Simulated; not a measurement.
# NbCN3: one candidate of a structure search, part 2 of 2

Where does this trial cell of NbCN3 go when cell and atoms are let free?

DFT PBE, scalar-relativistic, plane waves, PAW. The steps go on from the part before.

## (4) Another rough relaxation

The end of the coarse run is made exact in the group found at a tolerance of 0.06 Å and reduced to its primitive cell.

The input, input.yaml:

```yaml
crystal:
  lattice:
    - [3.3960128012, 0.0, 0.0]
    - [0.0, 3.3960128012, 0.0]
    - [0.0, 0.0, 3.3960128012]
  atoms:
    - { symbol: Nb, position: [0.0, 0.0, 0.0] }
    - { symbol: C, position: [0.5, 0.5, 0.5] }
    - { symbol: "N", position: [0.5, 0.5, 0.0] }
    - { symbol: "N", position: [0.5, 0.0, 0.5] }
    - { symbol: "N", position: [0.0, 0.5, 0.5] }
basis:
  ecutwfc: 420
kpoints:
  mp_grid: { grid: [6, 6, 6] }
hamiltonian:
  xc: pbe
scf:
  occupations: { method: gaussian, width: 0.1 }
  lower_state_search: "off"
output:
  forces: true
  stress: true
  eigenvalues: true
relax:
  adjacent_minimum: "off"
  f_tol: 0.04
  max_steps: 70
  cell: { stress_tol: 0.4 }
```

Command:

```bash
$ dft run input.yaml --threads 1 --pin off --max-ram 2560MiB --backend cpu --events-out ev --progress --plain --runs-dir out
```

Log, cut to the lines that bear on the results:

```text
Warning: RAYON_NUM_THREADS=1 ignored (pool sized by the plan → 1); use --threads N
[...]
Pseudopotentials: kind: paw
Pseudopotential: Nb, paw, valence charge 13, recommended cutoff 420 eV (normal), Nb.paw
Pseudopotential: C, paw, valence charge 4, recommended cutoff 420 eV (normal), C.paw
Pseudopotential: N, paw, valence charge 5, recommended cutoff 420 eV (normal), N.paw
Functional definition: PBE
[...]
Crystal: 5 atoms, lattice volume = 39.166 Å³
Basis set: ecut = 420 eV, 751 PW (Γ), exchange–correlation on 48×48×48 points (8 copies of the dense FFT grid, shifted against one another)
Bands: 21, of which v1, the nominal top of the filled ones, is band 16 counted from 1 (15 counted from 0)
Symmetry: 48 space group operations
Space group: Pm-3m (ITA 221), of the structure as read, at distance tolerance 3.4e-5 Å
k-points: 20 of 216
[...]
--- Stress (GPa, compression-positive) ---
       -0.064072      -0.000000       0.000000
       -0.000000      -0.064072       0.000000
        0.000000       0.000000      -0.064072
  P = ⅓ Tr σ = -0.0641 GPa (-0.641 kbar)
--- Band table (eV; the first three rows and the last of 20) ---
[... band rows left out ...]
[...]
--- Relaxed structure (3 steps of the walk, 3 accepted, 1 SCFs on fresh bases) ---
  F+E_penalty+E_count = -5947.91051565 eV   max|allowed force component| = 1.210e-30 eV/Å   (the final SCF, on the basis selected at the relaxed cell)
  cell:  # Å, volume = 38.8509 Å³
    - [3.3868857520364566, -6.419766481290786e-35, -4.81482486096809e-35]
    - [-6.419766481290786e-35, 3.3868857520364566, 0.0]
    - [1.6049416203226973e-35, 0.0, 3.3868857520364566]
  atoms:
    - { symbol: Nb, position: [9.241203933679255e-48, -5.242860419727089e-37, -2.0676069260852125e-37] }
    - { symbol: C, position: [0.5, 0.5, 0.5] }
    - { symbol: N, position: [0.5, 0.5, 1.6245482990750028e-37] }
    - { symbol: N, position: [0.5, 2.141450030598735e-37, 0.5] }
    - { symbol: N, position: [2.4285742442663974e-47, 0.5, 0.5] }
```

It took 4.2 s on 1 thread of Arm Neoverse V2, shared host; peak memory 0.3 GiB.

Relaxation path:

```
step  E - E(step 1) (eV/cell)  largest force component (eV/Å)  pressure (GPa)  volume (Å³)
   1                   0.0000                          0.0000           -2.35        39.17
   2                  -0.0035                          0.0000           -0.48        38.92
   3                  -0.0040                          0.0000            0.01        38.85
   4                  -0.0021                          0.0000           -0.06        38.85
```

Step 1 is the start. Step 4 repeats the geometry before it on a plane-wave basis chosen anew for that cell, so its energy need not be comparable with the rows above.

|  | before | after | change |
| --- | --- | --- | --- |
| a (Å) | 3.396 | 3.387 | -0.3 % |
| b (Å) | 3.396 | 3.387 | -0.3 % |
| c (Å) | 3.396 | 3.387 | -0.3 % |
| volume (Å³/atom) | 7.83 | 7.77 | -0.8 % |
| shortest distance (Å) | 1.698 | 1.693 | -0.3 % |
| space group (0.01 Å) | Pm-3m | Pm-3m | same |

The run keeps the 48 symmetry operations of the start, so it could not have lowered the symmetry.

## (5) Full relaxation

The end of the coarse run is made exact in the group found at a tolerance of 0.06 Å and reduced to its primitive cell.

The input, input.yaml:

```yaml
crystal:
  lattice:
    - [3.386885752, 0.0, 0.0]
    - [0.0, 3.386885752, 0.0]
    - [0.0, 0.0, 3.386885752]
  atoms:
    - { symbol: Nb, position: [0.0, 0.0, 0.0] }
    - { symbol: C, position: [0.5, 0.5, 0.5] }
    - { symbol: "N", position: [0.5, 0.5, 0.0] }
    - { symbol: "N", position: [0.5, 0.0, 0.5] }
    - { symbol: "N", position: [0.0, 0.5, 0.5] }
basis:
  ecutwfc: 420
kpoints:
  mp_grid: { grid: [12, 12, 12] }
hamiltonian:
  xc: pbe
scf:
  occupations: { method: gaussian, width: 0.1 }
output:
  forces: true
  stress: true
  eigenvalues: true
relax:
  adjacent_minimum: "off"
  f_tol: 0.01
  max_steps: 80
  cell: { stress_tol: 0.05 }
```

Command:

```bash
$ dft run input.yaml --threads 1 --pin off --max-ram 2560MiB --backend cpu --events-out ev --progress --plain --runs-dir out
```

Log, cut to the lines that bear on the results:

```text
Warning: RAYON_NUM_THREADS=1 ignored (pool sized by the plan → 1); use --threads N
[...]
Pseudopotentials: kind: paw
Pseudopotential: Nb, paw, valence charge 13, recommended cutoff 420 eV (normal), Nb.paw
Pseudopotential: C, paw, valence charge 4, recommended cutoff 420 eV (normal), C.paw
Pseudopotential: N, paw, valence charge 5, recommended cutoff 420 eV (normal), N.paw
Functional definition: PBE
[...]
Crystal: 5 atoms, lattice volume = 38.851 Å³
Basis set: ecut = 420 eV, 751 PW (Γ), exchange–correlation on 48×48×48 points (8 copies of the dense FFT grid, shifted against one another)
Bands: 21, of which v1, the nominal top of the filled ones, is band 16 counted from 1 (15 counted from 0)
Symmetry: 48 space group operations
Space group: Pm-3m (ITA 221), of the structure as read, at distance tolerance 3.4e-5 Å
k-points: 84 of 1728
[...]
--- Stress (GPa, compression-positive) ---
        0.021821       0.000000       0.000000
       -0.000000       0.021821      -0.000000
        0.000000      -0.000000       0.021821
  P = ⅓ Tr σ = 0.0218 GPa (0.218 kbar)
--- Band table (eV; the first three rows and the last of 84) ---
[... band rows left out ...]
[...]
--- Relaxed structure (3 steps of the walk, 3 accepted, 1 SCFs on fresh bases) ---
  F+E_penalty+E_count = -5947.90649992 eV   max|allowed force component| = 3.642e-30 eV/Å   (the final SCF, on the basis selected at the relaxed cell)
  cell:  # Å, volume = 38.9421 Å³
    - [3.389532497536327, 4.092601131822876e-34, -3.209883240645393e-35]
    - [4.253095293855146e-34, 3.389532497536327, 0.0]
    - [-2.407412430484045e-35, 0.0, 3.389532497536327]
  atoms:
    - { symbol: Nb, position: [1.4808419666892192e-38, 4.997841644231414e-38, -6.108473119166174e-38] }
    - { symbol: C, position: [0.5, 0.5, 0.5] }
    - { symbol: N, position: [0.5, 0.5, 3.1467891824798623e-38] }
    - { symbol: N, position: [0.5, -2.40636819888444e-38, 0.5] }
    - { symbol: N, position: [1.4808419695443474e-38, 0.5, 0.5] }
```

It took 13 s on 1 thread of Arm Neoverse V2, shared host; peak memory 0.35 GiB.

The steps of the relaxation:

| step | E - E(step 1) (eV/cell) | largest force component (eV/Å) | pressure (GPa) | volume (Å³) |
| --- | --- | --- | --- | --- |
| 1 | 0.0000 | 0.0000 | 0.69 | 38.85 |
| 2 | 0.0002 | 0.0000 | 0.15 | 38.92 |
| 3 | 0.0003 | 0.0000 | 0.00 | 38.94 |
| 4 | -0.0003 | 0.0000 | 0.02 | 38.94 |

Step 1 is the start. Step 4 repeats the geometry before it on a plane-wave basis chosen anew for that cell, so its energy need not be comparable with the rows above.

|  | before | after | change |
| --- | --- | --- | --- |
| a (Å) | 3.387 | 3.390 | +0.1 % |
| b (Å) | 3.387 | 3.390 | +0.1 % |
| c (Å) | 3.387 | 3.390 | +0.1 % |
| volume (Å³/atom) | 7.77 | 7.79 | +0.2 % |
| shortest distance (Å) | 1.693 | 1.695 | +0.1 % |
| space group (0.01 Å) | Pm-3m | Pm-3m | same |

Forces and stress were held to the start's 48 operations: a distortion of lower symmetry was not tested.

## (6) Summary of results

The summary covers parts 1 to 2. Changes of volume or cell count from the first structure of part 1.

| quantity | value |
| --- | --- |
| symmetry at the end (tolerance 0.05 Å) | space group Pm-3m (No. 221) |
| conventional cell | a = 3.390 Å, b = 3.390 Å, c = 3.390 Å, α = 90.00°, β = 90.00°, γ = 90.00° |
| volume | 7.79 Å³/atom |
| energy over the elements (uncorrected; H, N, O, F and Cl as molecules) | +1.47 eV/atom |
| gap on the mesh | none (metal) |

What this shows: The space group Pm-3m (No. 221) is kept, and the volume per atom shrinks by 35.6 % from the first guess. With a positive formation energy it can't be a ground state. No finished test with a distortion of lower symmetry is shown, so the end may be a saddle point. Other magnetic orders were not searched.
